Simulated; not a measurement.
# MnO: magnetic order and moments

This session on MnO sets out to make a base run at the listed cell, then find which magnetic order is lowest.

Computed with an electronic-structure code (DFT PBE, scalar-relativistic, plane waves, PAW, unless a step's input says otherwise).

1 further run of the same task is left out (it didn't finish).

### 1 Starting point

The structure is monoclinic, space group Cm (No. 8). The conventional cell has a = 5.943 Å, b = 3.434 Å, c = 3.440 Å, α = 90.00°, β = 125.23°, γ = 90.00°. Mn (site symmetry m) has 4 O at 2.10 Å as nearest neighbours. O (site symmetry m) has 4 Mn at 2.10 Å as nearest neighbours.

Cell or atoms stand a little off a more symmetric structure (F-43m at a tolerance of 0.3 Å), so results at this geometry aren't those of that ideal crystal.

As a file:

```xyz
2
Lattice="2.9713 -1.7170 0.0000 2.9713 1.7170 0.0000 -1.9846 0.0000 2.8103" Properties=species:S:1:pos:R:3 pbc="T T T"
Mn    1.9788    0.0000    1.4070
O     3.9609    0.0000    0.7007
```

Source of the structure: the Materials Project (structure only). It is taken as it stands there.

### 2 A first look at the start

The input, input.yaml:

```yaml
crystal:
  lattice:
    - [2.9712935166, -1.7169813801, 0.0]
    - [2.9712935166, 1.7169813801, 0.0]
    - [-1.9846287531, 0.0, 2.8103092467]
  atoms:
    - { symbol: Mn, position: [0.500199, 0.500199, 0.500665], spin: 4.0 }
    - { symbol: O, position: [0.7498025, 0.7498025, 0.249336] }
basis:
  ecutwfc: 420
kpoints:
  mp_grid: { grid: [6, 6, 6] }
hamiltonian:
  xc: pbe
scf:
  occupations: { method: gaussian, width: 0.1 }
output:
  forces: true
  stress: true
  eigenvalues: true
  populations: true
magnetization:
  spin_polarized: true
```

Started as:

```
$ dft run input.yaml --threads 1 --pin off --max-ram 2560MiB --backend cpu --events-out ev --progress --plain --runs-dir out
```

Output, shortened:

```text
[...]
SCF converged after 12 iterations
Magnetization: 4.9940 μB (12.9970 up, 8.0030 down)
Absolute magnetization: 4.9940 μB (∫|ρ↑−ρ↓|, with the PAW one-centre terms)
Spin contamination: 0.0069 ħ² per cell (⟨S²⟩ above its minimum at these occupations)
Per-site moments (μB) at R_I (Å): [(4.017219007813574, 0.8677646066960969), (0.20767561052462694, 0.8677646066960969)]
Free energy (F): -4466.179529 eV
[...]
E sigma→0 (E₀):  -4466.179152 eV
Entropy (-TS):   -0.000753 eV (-0.376 meV/atom)
Fermi energy:    9.394868 eV
[...]
--- Forces (eV/Å), atoms counted from 1 ---
  atom   1  Mn     0.00115898    -0.00000000     0.00108543
  atom   2  O     -0.00115900    -0.00000000    -0.00108624
[...]
--- Stress (GPa, compression-positive) ---
       -3.748723       0.000000       0.024055
        0.000000      -3.757905       0.000000
        0.024055       0.000000      -3.952867
  P = ⅓ Tr σ = -3.8198 GPa (-38.198 kbar)
--- Band table (eV; the first three rows and the last of 136) ---
  k-point 0 ↑: bands = ["-72.2525", "-41.0015", "-41.0009", "-41.0002", "-9.8983", "3.6804", "3.6922", "3.6949", "6.6962", "6.6989", "7.9797", "9.3871", "9.3875", "9.3932", "21.0845", "21.1516", "21.1543"]
[...]
--- Löwdin populations: 2 sites ---
  site symbol       q [e]    m [muB]
     0     Mn     13.7936     4.6279
     1      O      7.0570     0.2999
  spilling = 0.007116 (of n_electrons = 21.000000)
```

Run time: 8 s. Hardware: 1 thread of Arm Neoverse V2, shared host; peak memory 0.34 GiB.

Per atom:

```
atom  moment in the atom's sphere (μB)  Löwdin electrons
 Mn1                              4.02             13.79
  O2                              0.21              7.06
```

From the probe: pressure -3.8 GPa, largest force 0.00 eV/Å, gap on this mesh none (metal). By this gap the next run takes a mesh of 16×16×16.

### 3 The base run

input.yaml: that of step 2 with these lines changed.

```diff
@@ -6,4 +6,4 @@
   atoms:
-    - { symbol: Mn, position: [0.500199, 0.500199, 0.500665], spin: 4.0 }
-    - { symbol: O, position: [0.7498025, 0.7498025, 0.249336] }
+    - { symbol: Mn, position: [0.500199, 0.500199, 0.500665], spin: 4.42 }
+    - { symbol: O, position: [0.7498025, 0.7498025, 0.249336], spin: 0.23 }
 basis:
@@ -11,3 +11,3 @@
 kpoints:
-  mp_grid: { grid: [6, 6, 6] }
+  mp_grid: { grid: [16, 16, 16] }
 hamiltonian:
```

Started as:

```
$ dft run input.yaml --threads 1 --pin off --max-ram 2560MiB --backend cpu --events-out ev --progress --plain --runs-dir out
```

Output:

```text
Warning: RAYON_NUM_THREADS=1 ignored (pool sized by the plan → 1); use --threads N
Engine: dft, aarch64-unknown-linux-gnu
Pseudopotentials: kind: paw
Pseudopotential: Mn, paw, valence charge 15, recommended cutoff 420 eV (normal), Mn.paw
Pseudopotential: O, paw, valence charge 6, recommended cutoff 420 eV (normal), O.paw
Functional definition: PBE
  parameter kappa = 0.804
  parameter beta = 0.06672455060314922
  exchange = pbe_x(kappa = kappa, mu = beta*pi^2/3)
  correlation = pbe_c(beta = beta)
Crystal: 2 atoms, lattice volume = 28.674 Å³
Basis set: ecut = 420 eV, 537 PW (Γ), exchange–correlation on 48×48×48 points (8 copies of the dense FFT grid, shifted against one another)
Bands: 17, of which v1, the nominal top of the filled ones, is band 11 counted from 1 (10 counted from 0)
Symmetry: 2 space group operations
Space group: Cm (ITA 8), of the structure as read, at distance tolerance 3.1e-5 Å
Magnetic group: BNS 8.32 (UNI 39), of the structure as read, at distance tolerance 3.1e-5 Å
k-points: 1098 of 4096 (time reversal used)
Non-local potential: Mn, projectors of the file, l = 0: 3, l = 1: 2, l = 2: 3, l = 3: 1
Non-local potential: O, projectors of the file, l = 0: 2, l = 1: 2, l = 2: 1
PAW form: soft (Blöchl's): semilocal exchange-correlation on the pseudo side does not see the compensation charge
PAW one-centre angular grid: Mn, 590 points (default); XC on 64 Gauss nodes
PAW one-centre angular grid: O, 110 points (default); XC on 64 Gauss nodes
Initial density: superposition of atomic densities (chi_scale 0.1, normalization cell, long waves kept (reshape's long-wave potential 0.00 eV rms))
Starting moments: Σ|m| = 4.65 μB on 2 of 2 sites
Initial wavefunctions: pseudopotential atomic-orbital guess
Functional: x = pbe(κ = 0.804, μ = 0.2195149727645171), c = pbe(β = 0.06672455060314922)
SCF iter   1: F=—  HF=-4466.481613 eV  |F-HF|=—  |Δ(HF+E_count)|=         —  Δρ=1.11e-1 (↑1.11e-1 ↓7.04e-2)  dr2=7.82e0  dr2_m=2.43e-1  M=4.695 μB ∫|m|=4.695 μB  β_m=0.30  ethr=3.10e-3  ⟨swp⟩=4.3  Hψ=156302  notcnv=0
Mixer restart at iter 1: flushing history
preconditioner: auto → Kerker (q_TF=auto, 2.590 Å⁻¹)  [metal: Δε(μ)=0.002 eV  Ē_g=11.481 eV  σ=0.100 eV  W_gap=0.01  n_scr=14 (ndim 8)  ℏωp=25.0 eV  f_vac=0.000  D(μ)=1.45/eV (n_scr^D=14)]
spin=Collinear: Kerker preconditioning applied to the charge; magnetization (m = ρ↑ − ρ↓) channel mixes plain (no charge-response kernel on spin).
SCF iter   2: F=—  HF=-4465.368773 eV  |F-HF|=—  |Δ(HF+E_count)|=    1.11e0  Δρ=5.43e-2 (↑5.43e-2 ↓2.88e-2)  dr2=1.83e0  dr2_m=1.05e-1  M=4.812 μB ∫|m|=4.812 μB  β_m=0.42  ethr=3.10e-3  ⟨swp⟩=2.9  Hψ=91551  notcnv=0  defer=3656
SCF iter   3: F=—  HF=-4465.586296 eV  |F-HF|=—  |Δ(HF+E_count)|=   2.18e-1  Δρ=1.99e-2 (↑1.99e-2 ↓1.38e-2)  dr2=2.41e-1  dr2_m=2.84e-2  M=4.963 μB ∫|m|=4.963 μB  β_m=0.71  ethr=3.10e-3  ⟨swp⟩=2.8  Hψ=73819  notcnv=0  defer=3645
SCF iter   4: F=—  HF=-4466.151354 eV  |F-HF|=—  |Δ(HF+E_count)|=   5.65e-1  Δρ=1.03e-2 (↑7.86e-3 ↓1.03e-2)  dr2=9.44e-2  dr2_m=1.39e-3  M=4.995 μB ∫|m|=4.995 μB  β_m=0.83  ethr=1.15e-3  ⟨swp⟩=2.2  Hψ=70574  notcnv=0  defer=3641
SCF iter   5: F=—  HF=-4466.177400 eV  |F-HF|=—  |Δ(HF+E_count)|=   2.60e-2  Δρ=4.30e-3 (↑3.55e-3 ↓4.30e-3)  dr2=2.29e-2  dr2_m=1.04e-3  M=4.999 μB ∫|m|=4.999 μB  β_m=0.92  ethr=4.50e-4  ⟨swp⟩=2.4  Hψ=58398  notcnv=0  defer=3641
SCF iter   6: F=—  HF=-4466.178800 eV  |F-HF|=—  |Δ(HF+E_count)|=   1.40e-3  Δρ=2.51e-3 (↑1.63e-3 ↓2.51e-3)  dr2=3.68e-3  dr2_m=1.01e-4  M=5.000 μB ∫|m|=5.000 μB  β_m=0.96  ethr=1.09e-4  ⟨swp⟩=2.2  Hψ=70112  notcnv=0  defer=3641
SCF iter   7: F=—  HF=-4466.180808 eV  |F-HF|=—  |Δ(HF+E_count)|=   2.01e-3  Δρ=1.15e-3 (↑7.15e-4 ↓1.15e-3)  dr2=7.00e-4  dr2_m=7.81e-5  M=5.000 μB ∫|m|=5.000 μB  β_m=0.98  ethr=1.75e-5  ⟨swp⟩=2.0  Hψ=49096  notcnv=0  defer=3638
SCF iter   8: F=—  HF=-4466.181191 eV  |F-HF|=—  |Δ(HF+E_count)|=   3.83e-4  Δρ=1.56e-4 (↑1.21e-4 ↓1.56e-4)  dr2=1.99e-5  dr2_m=1.51e-6  M=5.000 μB ∫|m|=5.000 μB  β_m=0.99  ethr=3.33e-6  ⟨swp⟩=2.0  Hψ=51621  notcnv=0  defer=3638
SCF iter   9: F=—  HF=-4466.181276 eV  |F-HF|=—  |Δ(HF+E_count)|=   8.49e-5  Δρ=2.65e-5 (↑2.65e-5 ↓1.71e-5)  dr2=4.13e-7  dr2_m=4.72e-8  M=5.000 μB ∫|m|=5.000 μB  β_m=0.99  ethr=9.47e-8  ⟨swp⟩=2.0  Hψ=49826  notcnv=0  defer=3638
SCF iter  10: F=—  HF=-4466.181276 eV  |F-HF|=—  |Δ(HF+E_count)|=   7.59e-7  Δρ=9.82e-6 (↑7.08e-6 ↓9.82e-6)  dr2=7.01e-8  dr2_m=3.05e-9  M=5.000 μB ∫|m|=5.000 μB  β_m=1.00  ethr=1.97e-9  ⟨swp⟩=2.0  Hψ=49775  notcnv=0  defer=3638
SCF iter  11: F=-4466.181276 eV  HF=-4466.181276 eV  |F-HF|=4.10e-9  |Δ(HF+E_count)|=   4.42e-8  Δρ=4.34e-6 (↑4.34e-6 ↓2.10e-6)  dr2=9.89e-9  dr2_m=6.70e-10  M=5.000 μB ∫|m|=5.000 μB  ethr=3.34e-10  ⟨swp⟩=4.8  Hψ=152497  notcnv=0
SCF 1 converged in 11 iterations: F = -4466.181276 eV  dr2 = 9.89e-9
SCF converged after 11 iterations
Magnetization: 4.9997 μB (12.9998 up, 8.0002 down)
Absolute magnetization: 4.9997 μB (∫|ρ↑−ρ↓|, with the PAW one-centre terms)
Spin contamination: 0.0070 ħ² per cell (⟨S²⟩ above its minimum at these occupations)
Per-site moments (μB) at R_I (Å): [(4.016609181537369, 0.8677646066960969), (0.20929863608814894, 0.8677646066960969)]
Free energy (F): -4466.181276 eV
Harris-Foulkes:  -4466.181276 eV  (|F-HF|=4.10e-9)
Internal energy: -4466.180364 eV  (E = F + TS)
E sigma→0 (E₀):  -4466.180820 eV
Entropy (-TS):   -0.000912 eV (-0.456 meV/atom)
Fermi energy:    9.387156 eV
--- Per-component energies (eV) ---
  E_band       = -327.369481
  E_kinetic    = 471.343329
  E_local      = -2685.430235  (includes V_loc(G=0)·N_el)
  E_nonlocal   = 301.705080
  E_hartree    = 1082.036823
  E_xc         = -183.598625
  E_vxc        = -234.412660  (∫ρ·V_xc dr)
  E_paw        = -1465.083586  (= ΣΔE_a)
  E_vpaw       = -344.654933  (= ΣTr[D̂ρ^β])
  E_aug_tail   = 0.002379  (compensation charges beyond the density's cutoff)
  E_ewald      = -1987.155528
  E_smearing   = -0.000912  (= −TS)
  E_closure    = 0.000000  (closes the sum)
  Σ components = -4466.181276   (vs F -4466.181276, Δ=0.00e0)
--- Forces (eV/Å), atoms counted from 1 ---
  atom   1  Mn     0.00120149    -0.00000000     0.00009222
  atom   2  O     -0.00120019    -0.00000000    -0.00009347
  max |Σ_I F_I| component: 1.31e-6 eV/Å
--- Stress (GPa, compression-positive) ---
       -3.795856       0.000000       0.023704
        0.000000      -3.805382       0.000000
        0.023704       0.000000      -3.999204
  P = ⅓ Tr σ = -3.8668 GPa (-38.668 kbar)
--- Band table (eV; the first three rows and the last of 2196) ---
  k-point 0 ↑: bands = ["-72.2562", "-41.0050", "-41.0045", "-41.0038", "-9.8982", "3.6794", "3.6912", "3.6939", "6.6928", "6.6956", "7.9747", "9.3852", "9.3856", "9.3913", "21.0821", "21.1492", "21.1520"]
  k-point 1 ↑: bands = ["-72.2562", "-41.0052", "-41.0046", "-41.0046", "-9.8830", "3.6155", "3.7048", "3.7075", "6.6871", "6.6897", "8.0847", "9.3645", "9.3647", "9.3698", "20.6819", "21.1747", "21.1765"]
  k-point 2 ↑: bands = ["-72.2560", "-41.0072", "-41.0055", "-41.0050", "-9.8396", "3.4578", "3.7426", "3.7455", "6.6744", "6.6767", "8.2878", "9.3027", "9.3040", "9.4002", "19.7371", "21.2246", "21.2258"]
  k-point 1097 ↓: bands = ["-67.3873", "-36.2641", "-36.2375", "-36.2364", "-9.0969", "3.6917", "5.1392", "5.1393", "10.8554", "11.1582", "11.1724", "12.1351", "12.1452", "14.4041", "16.1599", "22.3141", "22.3287"]
--- Löwdin populations: 2 sites ---
  site symbol       q [e]    m [muB]
     0     Mn     13.7932     4.6310
     1      O      7.0571     0.3022
  spilling = 0.007126 (of n_electrons = 21.000000)
```

It took 2.1 min on 1 thread of Arm Neoverse V2, shared host; peak memory 1.2 GiB.

Per atom:

```
atom  moment in the atom's sphere (μB)  Löwdin electrons
 Mn1                              4.02             13.79
  O2                              0.21              7.06
```

Result: -2233.0904 eV/atom at zero smearing, pressure -3.87 GPa and no gap on the mesh. Site moments in spheres: Mn +4.02, O +0.21 μB; cell moment 5.00 μB.

### 4 Magnetic start: no spin polarisation

The input, input.yaml:

```yaml
crystal:
  lattice:
    - [2.9712935166, -1.7169813801, 0.0]
    - [2.9712935166, 1.7169813801, 0.0]
    - [-1.9846287531, 0.0, 2.8103092467]
  atoms:
    - { symbol: Mn, position: [0.500199, 0.500199, 0.500665] }
    - { symbol: O, position: [0.7498025, 0.7498025, 0.249336] }
basis:
  ecutwfc: 420
kpoints:
  mp_grid: { grid: [16, 16, 16] }
hamiltonian:
  xc: pbe
scf:
  occupations: { method: gaussian, width: 0.1 }
  lower_state_search: "off"
output:
  forces: true
  stress: true
  eigenvalues: true
```

Started as:

```
$ dft run input.yaml --threads 1 --pin off --max-ram 2560MiB --backend cpu --events-out ev --progress --plain --runs-dir out
```

Output, shortened:

```text
Warning: RAYON_NUM_THREADS=1 ignored (pool sized by the plan → 1); use --threads N
[...]
[... 4 set-up lines as earlier in the session ...]
[...]
Crystal: 2 atoms, lattice volume = 28.674 Å³
[...]
  atom   2  O     -0.00008092     0.00000000     0.01341610
[...]
--- Stress (GPa, compression-positive) ---
      -34.080327      -0.000000       0.027659
       -0.000000     -34.125720       0.000000
        0.027658       0.000000     -34.350463
  P = ⅓ Tr σ = -34.1855 GPa (-341.855 kbar)
--- Band table (eV; the first three rows and the last of 1098) ---
  k-point 0: bands = ["-70.4242", "-39.1889", "-39.1852", "-39.1836", "-10.6074", "3.6801", "3.6931", "3.6954", "8.3845", "8.4011", "8.4066", "10.2947", "10.2947", "10.2985", "21.6287"]
[...]
```

It took 28 s on 1 thread of Arm Neoverse V2, shared host; peak memory 0.77 GiB.

Result: -2232.1100 eV/atom at zero smearing, pressure -34.19 GPa, largest force 0.013 eV/Å and no gap on the mesh.

### 5 Start: ferromagnetic

input.yaml: that of step 4 with these lines changed.

```diff
@@ -6,3 +6,3 @@
   atoms:
-    - { symbol: Mn, position: [0.500199, 0.500199, 0.500665] }
+    - { symbol: Mn, position: [0.500199, 0.500199, 0.500665], spin: 4.0 }
     - { symbol: O, position: [0.7498025, 0.7498025, 0.249336] }
@@ -21 +21,4 @@
   eigenvalues: true
+  populations: true
+magnetization:
+  spin_polarized: true
```

Started as:

```
$ dft run input.yaml --threads 1 --pin off --max-ram 2560MiB --backend cpu --events-out ev --progress --plain --runs-dir out
```

Output:

```text
Warning: RAYON_NUM_THREADS=1 ignored (pool sized by the plan → 1); use --threads N
[... 9 set-up lines as earlier in the session ...]
Crystal: 2 atoms, lattice volume = 28.674 Å³
Basis set: ecut = 420 eV, 537 PW (Γ), exchange–correlation on 48×48×48 points (8 copies of the dense FFT grid, shifted against one another)
Bands: 17, of which v1, the nominal top of the filled ones, is band 11 counted from 1 (10 counted from 0)
[... 2 set-up lines as earlier in the session ...]
Magnetic group: BNS 8.32 (UNI 39), of the structure as read, at distance tolerance 3.1e-5 Å
k-points: 1098 of 4096 (time reversal used)
[... 6 set-up lines as earlier in the session ...]
Starting moments: Σ|m| = 4 μB on 1 of 2 sites
[... 2 set-up lines as earlier in the session ...]
SCF iter   1: F=—  HF=-4468.504482 eV  |F-HF|=—  |Δ(HF+E_count)|=         —  Δρ=1.58e-1 (↑1.30e-1 ↓1.58e-1)  dr2=2.27e1  dr2_m=9.79e-2  M=3.451 μB ∫|m|=3.451 μB  β_m=0.30  ethr=3.10e-3  ⟨swp⟩=4.3  Hψ=156297  notcnv=0
preconditioner: auto → Kerker (q_TF=auto, 2.590 Å⁻¹)  [metal: Δε(μ)=0.000 eV  Ē_g=11.617 eV  σ=0.100 eV  W_gap=0.00  n_scr=14 (ndim 8)  ℏωp=25.0 eV  f_vac=0.000  D(μ)=3.90/eV (n_scr^D=58)]
spin=Collinear: Kerker preconditioning applied to the charge; magnetization (m = ρ↑ − ρ↓) channel mixes plain (no charge-response kernel on spin).
SCF iter   2: F=—  HF=-4466.196362 eV  |F-HF|=—  |Δ(HF+E_count)|=    2.31e0  Δρ=7.66e-2 (↑7.66e-2 ↓6.34e-2)  dr2=1.18e0  dr2_m=1.04e0  M=4.981 μB ∫|m|=4.981 μB  β_m=0.30  ethr=3.10e-3  ⟨swp⟩=3.0  Hψ=99707  notcnv=0  defer=2861
Mixer restart at iter 2: flushing history
spin-set hold released at iteration 2 (the charge has settled, or the pull on large starting moments outlasts its swing): the magnetisation degrees of freedom join the quasi-Newton model from the next iteration; the mixer history was flushed
SCF iter   3: F=—  HF=-4466.120176 eV  |F-HF|=—  |Δ(HF+E_count)|=   7.62e-2  Δρ=5.31e-2 (↑5.31e-2 ↓4.02e-2)  dr2=4.23e-1  dr2_m=5.10e-1  M=4.977 μB ∫|m|=4.977 μB  β_m=0.56  ethr=3.10e-3  ⟨swp⟩=2.1  Hψ=63590  notcnv=0  defer=3453
SCF iter   4: F=—  HF=-4466.168405 eV  |F-HF|=—  |Δ(HF+E_count)|=   4.82e-2  Δρ=1.30e-2 (↑9.21e-3 ↓1.30e-2)  dr2=9.51e-2  dr2_m=1.11e-2  M=4.997 μB ∫|m|=4.997 μB  β_m=0.56  ethr=2.02e-3  ⟨swp⟩=2.7  Hψ=64270  notcnv=0  defer=3421
SCF iter   5: F=—  HF=-4466.171524 eV  |F-HF|=—  |Δ(HF+E_count)|=   3.12e-3  Δρ=4.00e-3 (↑3.51e-3 ↓4.00e-3)  dr2=1.65e-2  dr2_m=1.69e-4  M=4.999 μB ∫|m|=4.999 μB  β_m=0.78  ethr=4.53e-4  ⟨swp⟩=2.0  Hψ=62107  notcnv=0  defer=3421
SCF iter   6: F=—  HF=-4466.179592 eV  |F-HF|=—  |Δ(HF+E_count)|=   8.07e-3  Δρ=2.67e-3 (↑2.67e-3 ↓1.11e-3)  dr2=1.86e-3  dr2_m=4.62e-4  M=4.999 μB ∫|m|=4.999 μB  β_m=0.76  ethr=7.84e-5  ⟨swp⟩=2.3  Hψ=53731  notcnv=0  defer=3421
SCF iter   7: F=—  HF=-4466.180827 eV  |F-HF|=—  |Δ(HF+E_count)|=   1.23e-3  Δρ=6.63e-4 (↑6.63e-4 ↓4.90e-4)  dr2=3.57e-4  dr2_m=5.55e-6  M=5.000 μB ∫|m|=5.000 μB  β_m=0.88  ethr=8.87e-6  ⟨swp⟩=2.0  Hψ=57251  notcnv=0  defer=3421
SCF iter   8: F=—  HF=-4466.181200 eV  |F-HF|=—  |Δ(HF+E_count)|=   3.73e-4  Δρ=2.59e-4 (↑2.59e-4 ↓1.01e-4)  dr2=1.48e-5  dr2_m=4.28e-6  M=5.000 μB ∫|m|=5.000 μB  β_m=0.92  ethr=1.70e-6  ⟨swp⟩=2.0  Hψ=46487  notcnv=0  defer=3421
SCF iter   9: F=—  HF=-4466.181274 eV  |F-HF|=—  |Δ(HF+E_count)|=   7.48e-5  Δρ=6.31e-5 (↑6.31e-5 ↓2.87e-5)  dr2=1.12e-6  dr2_m=2.09e-7  M=5.000 μB ∫|m|=5.000 μB  β_m=0.96  ethr=7.04e-8  ⟨swp⟩=2.3  Hψ=51813  notcnv=0  defer=3421
SCF iter  10: F=—  HF=-4466.181276 eV  |F-HF|=—  |Δ(HF+E_count)|=   1.83e-6  Δρ=1.07e-5 (↑1.07e-5 ↓7.65e-6)  dr2=1.07e-7  dr2_m=4.04e-9  M=5.000 μB ∫|m|=5.000 μB  β_m=0.98  ethr=5.35e-9  ⟨swp⟩=2.5  Hψ=51687  notcnv=0  defer=3421
SCF iter  11: F=-4466.181276 eV  HF=-4466.181276 eV  |F-HF|=1.11e-8  |Δ(HF+E_count)|=   1.62e-7  Δρ=2.35e-6 (↑2.31e-6 ↓2.35e-6)  dr2=8.53e-9  dr2_m=8.60e-11  M=5.000 μB ∫|m|=5.000 μB  ethr=4.76e-10  ⟨swp⟩=6.6  Hψ=168135  notcnv=0
SCF 1 converged in 11 iterations: F = -4466.181276 eV  dr2 = 8.53e-9
SCF converged after 11 iterations
Magnetization: 4.9997 μB (12.9998 up, 8.0002 down)
Absolute magnetization: 4.9997 μB (∫|ρ↑−ρ↓|, with the PAW one-centre terms)
Spin contamination: 0.0070 ħ² per cell (⟨S²⟩ above its minimum at these occupations)
Per-site moments (μB) at R_I (Å): [(4.01661294983487, 0.8677646066960969), (0.20929906869818982, 0.8677646066960969)]
Free energy (F): -4466.181276 eV
Harris-Foulkes:  -4466.181276 eV  (|F-HF|=1.11e-8)
Internal energy: -4466.180364 eV  (E = F + TS)
E sigma→0 (E₀):  -4466.180820 eV
Entropy (-TS):   -0.000912 eV (-0.456 meV/atom)
Fermi energy:    9.387113 eV
--- Per-component energies (eV) ---
  E_band       = -327.370613
  E_kinetic    = 471.343068
  E_local      = -2685.432827  (includes V_loc(G=0)·N_el)
  E_nonlocal   = 301.705908
  E_hartree    = 1082.038966
  E_xc         = -183.598475
  E_vxc        = -234.412464  (∫ρ·V_xc dr)
  E_paw        = -1465.083853  (= ΣΔE_a)
  E_vpaw       = -344.655041  (= ΣTr[D̂ρ^β])
  E_aug_tail   = 0.002379  (compensation charges beyond the density's cutoff)
  E_ewald      = -1987.155528
  E_smearing   = -0.000912  (= −TS)
  E_closure    = 0.000000  (closes the sum)
  Σ components = -4466.181276   (vs F -4466.181276, Δ=0.00e0)
--- Forces (eV/Å), atoms counted from 1 ---
  atom   1  Mn     0.00120025    -0.00000000     0.00009259
  atom   2  O     -0.00120007    -0.00000000    -0.00009320
  max |Σ_I F_I| component: 6.15e-7 eV/Å
--- Stress (GPa, compression-positive) ---
       -3.795586       0.000000       0.023706
        0.000000      -3.805112       0.000000
        0.023706       0.000000      -3.998936
  P = ⅓ Tr σ = -3.8665 GPa (-38.665 kbar)
--- Band table (eV; the first three rows and the last of 2196) ---
  k-point 0 ↑: bands = ["-72.2563", "-41.0051", "-41.0046", "-41.0039", "-9.8982", "3.6794", "3.6912", "3.6939", "6.6928", "6.6955", "7.9747", "9.3852", "9.3856", "9.3913", "21.0821", "21.1492", "21.1519"]
  k-point 1 ↑: bands = ["-72.2563", "-41.0053", "-41.0047", "-41.0047", "-9.8830", "3.6155", "3.7048", "3.7075", "6.6870", "6.6897", "8.0847", "9.3645", "9.3646", "9.3697", "20.6819", "21.1746", "21.1765"]
  k-point 2 ↑: bands = ["-72.2561", "-41.0073", "-41.0056", "-41.0051", "-9.8396", "3.4578", "3.7425", "3.7454", "6.6743", "6.6766", "8.2878", "9.3027", "9.3040", "9.4002", "19.7371", "21.2246", "21.2257"]
  k-point 1097 ↓: bands = ["-67.3875", "-36.2642", "-36.2376", "-36.2365", "-9.0969", "3.6917", "5.1392", "5.1393", "10.8553", "11.1581", "11.1723", "12.1350", "12.1452", "14.4041", "16.1599", "22.3141", "22.3287"]
--- Löwdin populations: 2 sites ---
  site symbol       q [e]    m [muB]
     0     Mn     13.7932     4.6310
     1      O      7.0571     0.3023
  spilling = 0.007126 (of n_electrons = 21.000000)
```

It took 1.9 min on 1 thread of Arm Neoverse V2, shared host; peak memory 1.2 GiB.

Result: -2233.0904 eV/atom at zero smearing, pressure -3.87 GPa and no gap on the mesh. Site moments in spheres: Mn +4.02, O +0.21 μB; cell moment 5.00 μB.

(Continued in part 2 of 4.)
